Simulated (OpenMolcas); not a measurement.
# Pr²⁺ among point charges: CASSCF levels and susceptibility

How does a field of 8 point charges split the states of Pr²⁺, and what χT follows?

Method: state-averaged CASSCF, spin-orbit coupling by RASSI with atomic mean-field integrals. Code: OpenMolcas 26.06.

### 1 The atom as given

```
Species                           : Pr²⁺ (praseodymium, Z = 59, 57 electrons)
Basis                             : ANO-RCC-VDZP [7s6p4d2f1g], 68 functions
Scalar Hamiltonian                : DKH2, point nucleus
Inactive shells                   : 1s 2s 2p 3s 3p 3d 4s 4p 4d 5s 5p
Active space                      : 3 electrons in 7 orbitals (4f)
Some configurations of this space : 4f³
Orbitals                          : optimised for the highest spin of each parity, averaged over all roots
```

Outer shells as boxes (Hund's rule):

4f3
```
4f [↑ ][↑ ][↑ ][  ][  ][  ][  ]
```

The ion sits among 8 point charges of -0.5 e arranged as a cube (Oh), 3.28 Å from the ion.

The work runs as a chain of OpenMolcas steps in one folder; each step below is one input file. Labels, J, g values, rates, χT and fits are worked out afterwards by a script from the matrices that RASSI stores. The input lists half of the charges; inversion (Group=XYZ) makes the rest.

### 2 Basis and integrals

The input, a.inp:

```
&GATEWAY
Coord
1

Pr 0.0 0.0 0.0
Basis=ANO-RCC-VDZP
Group=XYZ
NoMove
AngMom=0.0 0.0 0.0
AMFI
XField
4 Angstrom 0
1.893709 1.893709 1.893709 -0.500000
1.893709 1.893709 -1.893709 -0.500000
1.893709 -1.893709 1.893709 -0.500000
1.893709 -1.893709 -1.893709 -0.500000
&SEWARD
```

Run with:

```bash
$ OMP_NUM_THREADS=1 MOLCAS_MEM=2252 MOLCAS_PROJECT=a pymolcas a.inp > a.log
```

The log of the run:

```text
Basis set label: PR.ANO-RCC...7S6P4D2F1G.

      Electronic valence basis set:
      ------------------
      Associated Effective Charge  59.000000 au
      Associated Actual Charge     59.000000 au
      Nuclear Model: Point charge

      Shell  nPrim  nBasis  Cartesian Spherical Contaminant
         s      25       7        X
         p      22       6        X
         d      15       4                 X
         f      11       2                 X
         g       4       1                 X
                  Relativistic Douglas-Kroll-Hess integrals:
                    - DKH order of Hamiltonian: 2
                    - DKH order of Properties : 0
                  Atomic mean-field integrals
```

### 3 Reference wave functions, quartets of odd parity, 35 roots

The input, a.inp:

```
&RASSCF
FileOrb=start.orb
Symmetry=2
Spin=4
nActEl=3 0 0
Inactive=15 12
Ras2=0 7
CIRoot=35 35 1
SDav=35
CIMx=300
Iter=120 100
PrWF=0.3
OrbListing=Nothing
MaxOrb=0
>>> COPY $Project.JobIph JOB001
```

Run with:

```bash
$ OMP_NUM_THREADS=1 MOLCAS_MEM=2252 MOLCAS_PROJECT=a pymolcas a.inp > a.log
```

start.orb holds the contracted functions of the basis, ordered by shell, or the orbitals of the step before.

The log of the run:

```text
Wave function specifications:
      -----------------------------

      Number of closed shell electrons          54
      Number of electrons in active shells       3
      Max number of holes in RAS1 space          0
      Max nr of electrons in RAS3 space          0
      Number of inactive orbitals               27
      Number of active orbitals                  7
      Number of secondary orbitals              34
      Spin quantum number                      1.5
      State symmetry                             2
Orbital specifications:
      -----------------------

      Symmetry species                           1   2
                                                ag  au
      Frozen orbitals                            0   0
      Inactive orbitals                         15  12
      Active orbitals                            0   7
      RAS1 orbitals                              0   0
      RAS2 orbitals                              0   7
      RAS3 orbitals                              0   0
      Secondary orbitals                        21  13
      Deleted orbitals                           0   0
      Number of basis functions                 36  32
      Number of CSFs                            35
      Number of root(s) required                35
      Iter CI   SX   CI       RASSCF       Energy    max ROT     max BLB   max BLB  Level Ln srch  Step   QN
          iter iter root      energy       change     param      element    value   shift minimum  type update
 Nr of preliminary CI iterations:   1
      Total energies have been shifted. Add                -9000.00 au
        1   1    7    0  -230.42160363    0.00E+00  -4.95E-02   10  23 2  1.01E-01*  0.77   0.00    SX    NO
        2   1    6    0  -230.43974413   -1.81E-02* -1.20E-02   14  27 1 -3.75E-02*  0.63   0.00    SX    NO
        3   1    6    0  -230.44112800   -1.38E-03* -4.97E-03   10  23 2  9.56E-03*  0.67   0.00    SX    NO
        4   1    5    0  -230.44129300   -1.65E-04* -1.47E-03   14  27 1 -3.88E-03*  0.65   0.00    SX    NO
        5   1    5    0  -230.44131181   -1.88E-05* -4.13E-04    7  23 2 -1.09E-03*  0.66   0.76    QN   YES
        6   1    5    0  -230.44131432   -2.51E-06*  7.72E-05   12  22 2  2.10E-04*  0.66   1.08    QN   YES
        7   1    4    0  -230.44131443   -1.06E-07*  3.94E-05   11  21 2  9.71E-05   0.66   1.51    LS   YES
        8   1    4    0  -230.44131444   -1.37E-08*  1.29E-05   15  17 1 -4.98E-05   0.66   1.00    QN   YES
        9   1    3    0  -230.44131445   -5.42E-09   2.91E-06   15  17 1 -1.13E-05   0.66   1.18    QN   YES
      Convergence after  9 iterations
       10   1    3    0  -230.44131445   -2.27E-10   2.91E-06   15  16 1 -3.33E-06   0.66   1.18    QN   YES
      Natural orbitals and occupation numbers for root  1
      sym 2:   0.496499   0.205797   0.434902   0.496499   0.496499   0.434902   0.434902
      Natural orbitals and occupation numbers for root  2
      sym 2:   0.167849   0.167849   0.832151   0.167849   0.000000   0.832151   0.832151
      Natural orbitals and occupation numbers for root  3
      sym 2:   0.712840   0.146708   0.527685   0.597624   0.330101   0.464376   0.220667
::    RASSCF root number  1 Total energy:  -9230.49865022
::    RASSCF root number  2 Total energy:  -9230.49862406
::    RASSCF root number  3 Total energy:  -9230.49862247
::    RASSCF root number  4 Total energy:  -9230.49862247
::    RASSCF root number  5 Total energy:  -9230.49862247
::    RASSCF root number  6 Total energy:  -9230.49861224
::    RASSCF root number  7 Total energy:  -9230.49861224
::    RASSCF root number  8 Total energy:  -9230.49861224
::    RASSCF root number  9 Total energy:  -9230.49842608
::    RASSCF root number 10 Total energy:  -9230.49842608
::    RASSCF root number 11 Total energy:  -9230.49841992
::    RASSCF root number 12 Total energy:  -9230.49841992
::    RASSCF root number 13 Total energy:  -9230.49841992
::    RASSCF root number 14 Total energy:  -9230.44147733
::    RASSCF root number 15 Total energy:  -9230.44131535
::    RASSCF root number 16 Total energy:  -9230.44130717
::    RASSCF root number 17 Total energy:  -9230.44130717
::    RASSCF root number 18 Total energy:  -9230.44130717
::    RASSCF root number 19 Total energy:  -9230.44126938
::    RASSCF root number 20 Total energy:  -9230.44126938
::    RASSCF root number 21 Total energy:  -9230.44126938
::    RASSCF root number 22 Total energy:  -9230.40876803
::    RASSCF root number 23 Total energy:  -9230.40873576
::    RASSCF root number 24 Total energy:  -9230.40873576
::    RASSCF root number 25 Total energy:  -9230.40873576
::    RASSCF root number 26 Total energy:  -9230.40871453
::    RASSCF root number 27 Total energy:  -9230.40871453
::    RASSCF root number 28 Total energy:  -9230.40836260
::    RASSCF root number 29 Total energy:  -9230.40836260
::    RASSCF root number 30 Total energy:  -9230.40836260
```

### 4 CASSCF: doublets of odd parity, 112 roots

The input, a.inp:

```
&RASSCF
FileOrb=start.orb
Symmetry=2
Spin=2
nActEl=3 0 0
Inactive=15 12
Ras2=0 7
CIRoot=112 112 1
SDav=112
CIMx=300
Iter=120 100
PrWF=0.3
OrbListing=Nothing
MaxOrb=0
CIOnly
>>> COPY $Project.JobIph JOB002
```

The log of the run:

```text
Wave function specifications:
      -----------------------------

      Number of closed shell electrons          54
      Number of electrons in active shells       3
      Max number of holes in RAS1 space          0
      Max nr of electrons in RAS3 space          0
      Number of inactive orbitals               27
      Number of active orbitals                  7
      Number of secondary orbitals              34
      Spin quantum number                      0.5
      State symmetry                             2
Orbital specifications:
      -----------------------

      Symmetry species                           1   2
                                                ag  au
      Frozen orbitals                            0   0
      Inactive orbitals                         15  12
      Active orbitals                            0   7
      RAS1 orbitals                              0   0
      RAS2 orbitals                              0   7
      RAS3 orbitals                              0   0
      Secondary orbitals                        21  13
      Deleted orbitals                           0   0
      Number of basis functions                 36  32
      Number of CSFs                           112
      Number of root(s) required               112
      Iter CI   SX   CI       RASSCF       Energy    max ROT     max BLB   max BLB  Level Ln srch  Step   QN
          iter iter root      energy       change     param      element    value   shift minimum  type update
 Nr of preliminary CI iterations:   1
        1   1    0    0 -9230.35531471    0.00E+00   0.00E+00   16  29 2 -7.74E-03*  0.00   0.00    SX    NO
      Natural orbitals and occupation numbers for root  1
      sym 2:   0.400979   0.408273   0.430625   0.414557   0.475801   0.418781   0.450983
      Natural orbitals and occupation numbers for root  2
      sym 2:   0.476869   0.401438   0.450377   0.409335   0.428008   0.420812   0.413159
      Natural orbitals and occupation numbers for root  3
      sym 2:   0.451424   0.400979   0.429270   0.475891   0.408730   0.414479   0.419227
::    RASSCF root number  1 Total energy:  -9230.44281179
::    RASSCF root number  2 Total energy:  -9230.44281179
::    RASSCF root number  3 Total energy:  -9230.44281179
::    RASSCF root number  4 Total energy:  -9230.44278702
::    RASSCF root number  5 Total energy:  -9230.44278702
::    RASSCF root number  6 Total energy:  -9230.44266778
::    RASSCF root number  7 Total energy:  -9230.44266778
::    RASSCF root number  8 Total energy:  -9230.44266778
::    RASSCF root number  9 Total energy:  -9230.44261532
::    RASSCF root number 10 Total energy:  -9230.44261532
::    RASSCF root number 11 Total energy:  -9230.44261532
::    RASSCF root number 12 Total energy:  -9230.42411764
::    RASSCF root number 13 Total energy:  -9230.42411764
::    RASSCF root number 14 Total energy:  -9230.42411764
::    RASSCF root number 15 Total energy:  -9230.42406347
::    RASSCF root number 16 Total energy:  -9230.42406347
::    RASSCF root number 17 Total energy:  -9230.42404322
::    RASSCF root number 18 Total energy:  -9230.42404322
::    RASSCF root number 19 Total energy:  -9230.42404322
::    RASSCF root number 20 Total energy:  -9230.42401680
::    RASSCF root number 21 Total energy:  -9230.41417019
::    RASSCF root number 22 Total energy:  -9230.41417019
::    RASSCF root number 23 Total energy:  -9230.41417019
::    RASSCF root number 24 Total energy:  -9230.41412946
::    RASSCF root number 25 Total energy:  -9230.41412946
::    RASSCF root number 26 Total energy:  -9230.41411325
::    RASSCF root number 27 Total energy:  -9230.41411325
::    RASSCF root number 28 Total energy:  -9230.41411325
::    RASSCF root number 29 Total energy:  -9230.41408995
::    RASSCF root number 30 Total energy:  -9230.41394339
```

CIOnly: the orbitals of an earlier block are kept, and only the CI is solved.

(Continued in part 2 of 2.)

Cost: the OpenMolcas run behind this needed 29 s of wall time on one thread of Arm Neoverse V2. The host was shared with other jobs.
